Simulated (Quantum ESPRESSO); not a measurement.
Crystal: BIr.

```
Ir B
1.0
     3.04211    0.00000    0.00000
    -1.52105    2.63454    0.00000
     0.00000    0.00000    2.70297
Ir B
1 1
Direct
  0.66667 0.33333 0.00000
  0.00000 0.00000 0.50000
```

The cell comes from a database or a generator and needn't be the stable form of this composition.

A run of Quantum ESPRESSO 7.5 on this cell left the log below. Logs are shortened: lines on timing, memory, paths and dates and some standing lists are left out, and cuts for length are marked.

```text
This program is part of the open-source Quantum ESPRESSO suite
     for quantum simulation of materials; please cite
[... 13 lines left out ...]
     --------------------
     sticks:   dense  smooth     PW     G-vecs:    dense   smooth      PW
     Sum         823     421    127                16885     5985    1075

     Using Slab Decomposition

     bravais-lattice index     =            0
     lattice parameter (alat)  =       5.7488  a.u.
     unit-cell volume          =     146.1901 (a.u.)^3
     number of atoms/cell      =            2
     number of atomic types    =            2
     number of electrons       =        18.00
     number of Kohn-Sham states=           18
     kinetic-energy cutoff     =      45.0000  Ry
     charge density cutoff     =     360.0000  Ry
     scf convergence threshold =      4.0E-10
     mixing beta               =       0.3000
     number of iterations used =            8  plain     mixing
     Exchange-correlation= SLA  PW   PSX  PSC
                           (   1   4  10   8   0   0   0)
     Hubbard projectors: ortho-atomic
     Hubbard parameters of DFT+U (Dudarev formulation) in eV:
     U(Ir-5d) =  5.0000

     Internal variables: lda_plus_u =T, lda_plus_u_kind = 0

     Internal variables: orbital_resolved =F, hub_pot_fix =F, apply_U = F

     celldm(1)=   5.748751  celldm(2)=   0.000000  celldm(3)=   0.000000
     celldm(4)=   0.000000  celldm(5)=   0.000000  celldm(6)=   0.000000

     crystal axes: (cart. coord. in units of alat)
               a(1) = (   1.000000   0.000000   0.000000 )
               a(2) = (  -0.500000   0.866025   0.000000 )
               a(3) = (   0.000000   0.000000   0.888519 )

     reciprocal axes: (cart. coord. in units 2 pi/alat)
               b(1) = (  1.000000  0.577350 -0.000000 )
               b(2) = (  0.000000  1.154701  0.000000 )
               b(3) = (  0.000000 -0.000000  1.125468 )

     PseudoPot. # 1 for Ir read from file:
     ir_pbesol_v1.2.uspp.F.UPF
     Pseudo is Ultrasoft + core correction, Zval = 15.0
     Generated by new atomic code, or converted to UPF format
     Using radial grid of  983 points,  7 beta functions with:
                l(1) =   0
                l(2) =   0
                l(3) =   1
                l(4) =   1
                l(5) =   1
[... 158 lines left out ...]
     ------------------------ ATOM    1 ------------------------
     Tr[ns(  1)] =   6.69962
     eigenvalues:
       0.597  0.671  0.671  0.705  0.705
     eigenvectors (columns):
       1.000 -0.000 -0.000  0.000  0.000
      -0.000 -0.956 -0.292 -0.000  0.000
      -0.000  0.292 -0.956  0.000  0.000
      -0.000 -0.000  0.000  0.901 -0.433
      -0.000 -0.000  0.000  0.433  0.901
     occupation matrix ns (before diag.):
[... 94 lines left out ...]
     iteration # 11     ecut=    45.00 Ry     beta= 0.30
     Davidson diagonalization with overlap
     ethr =  3.84E-11,  avg # of iterations =  1.2

     negative rho (up, down):  3.217E-01 0.000E+00

     End of self-consistent calculation

     =================== HUBBARD OCCUPATIONS ===================
     ------------------------ ATOM    1 ------------------------
     Tr[ns(  1)] =   7.96517
     eigenvalues:
       0.699  0.807  0.807  0.835  0.835
     eigenvectors (columns):
       1.000 -0.000 -0.000  0.000 -0.000
      -0.000 -0.956 -0.292 -0.000  0.000
      -0.000  0.292 -0.956  0.000  0.000
      -0.000 -0.000  0.000  0.907 -0.421
      -0.000 -0.000  0.000  0.421  0.907
     occupation matrix ns (before diag.):
       0.699  0.000  0.000  0.000  0.000
       0.000  0.807  0.000 -0.000 -0.000
       0.000  0.000  0.807  0.000  0.000
       0.000 -0.000  0.000  0.835 -0.000
[... 210 lines left out ...]
   -29.8547 -29.3787 -29.2320   9.3559  11.5346  12.9730  15.6715  17.8280
    18.1230  19.4752  24.2939  26.4573  26.9636  30.5212  31.0740  32.8366
    36.2660  38.2403

          k = 0.0000-0.5774-0.5627 (   732 PWs)   bands (ev):

   -29.8974 -29.3729 -29.2270   9.1967  11.6957  12.7363  16.0855  17.8741
    18.3699  19.5119  25.2256  25.7025  27.3433  29.6846  31.0734  31.8558
    36.1901  37.9944

          k = 0.1000 0.1732 0.0000 (   744 PWs)   bands (ev):
[... 283 lines left out ...]
   -29.8939 -29.3342 -29.2972   9.7759  10.9746  12.5928  15.5250  17.8356
    19.1131  22.2778  24.1998  25.9576  26.8745  26.8874  31.0759  32.6945
    34.6877  41.5275

     the Fermi energy is    19.0394 ev

!    total energy              =    -187.74542374 Ry
     estimated scf accuracy    <          1.9E-10 Ry
     smearing contrib. (-TS)   =      -0.00039941 Ry
     internal energy E=F+TS    =    -187.74502433 Ry

     The total energy is F=E-TS. E is the sum of the following terms:
     one-electron contribution =     -20.66964429 Ry
     hartree contribution      =      24.66398316 Ry
     xc contribution           =     -53.20719624 Ry
     ewald contribution        =    -138.82530282 Ry
     Hubbard energy            =       0.29313586 Ry

     convergence has been achieved in  11 iterations

     negative rho (up, down):  3.217E-01 0.000E+00

     Forces acting on atoms (cartesian axes, Ry/au):

     atom    1 type  1   force =     0.00000000    0.00000000    0.00000000
     atom    2 type  2   force =    -0.00000000   -0.00000000    0.00000000

     Total force =     0.000000     Total SCF correction =     0.000000

     Computing stress (Cartesian axis) and pressure

     negative rho (up, down):  3.217E-01 0.000E+00
          total   stress  (Ry/bohr**3)                   (kbar)     P=      -51.71
  -0.00044659  -0.00000000   0.00000000          -65.70       -0.00        0.00
  -0.00000000  -0.00044659   0.00000000           -0.00      -65.70        0.00
   0.00000000   0.00000000  -0.00016128            0.00        0.00      -23.72

=------------------------------------------------------------------------------=
   JOB DONE.
=------------------------------------------------------------------------------=
```

What input gives this log?

Single point with PBEsol+U, no spin polarisation. The files as run (others can give the same):

pw.in
```
&CONTROL
  calculation = 'scf'
  prefix = 'pwscf'
  outdir = './tmp'
  pseudo_dir = './pseudo'
  tprnfor = .true.
  tstress = .true.
  disk_io = 'nowf'
/
&SYSTEM
  ibrav = 0
  nat = 2
  ntyp = 2
  ecutwfc = 45
  ecutrho = 360
  nbnd = 18
  occupations = 'smearing'
  smearing = 'fd'
  degauss = 0.00367493
/
&ELECTRONS
  conv_thr = 4d-10
  electron_maxstep = 120
  mixing_beta = 0.3
/
ATOMIC_SPECIES
Ir   192.2170 ir_pbesol_v1.2.uspp.F.UPF
B     10.8100 b_pbesol_v1.4.uspp.F.UPF
CELL_PARAMETERS angstrom
   3.0421080792    0.0000000000    0.0000000000
  -1.5210540396    2.6345428776    0.0000000000
   0.0000000000    0.0000000000    2.7029723100
ATOMIC_POSITIONS angstrom
Ir     1.5210540398    0.8781809591    0.0000000000
B      0.0000000000    0.0000000000    1.3514861550
K_POINTS automatic
10 10 10 0 0 0
HUBBARD {ortho-atomic}
U Ir-5d 5.0
```

Potentials or basis: GBRV 1.5 PBEsol.
The run is started by
```bash
$ OMP_NUM_THREADS=1 mpirun -n 2 pw.x -nk 2 -in pw.in > pw.out
```

Caveat: U without spin polarisation on a metal has little footing; the U is typed as a test and isn't derived for this compound.

Timing: the PBEsol+U single point behind this (2 atoms in its input) took 10 s (wall time) on 2 MPI ranks of Arm Neoverse V2. The host was shared with other jobs.
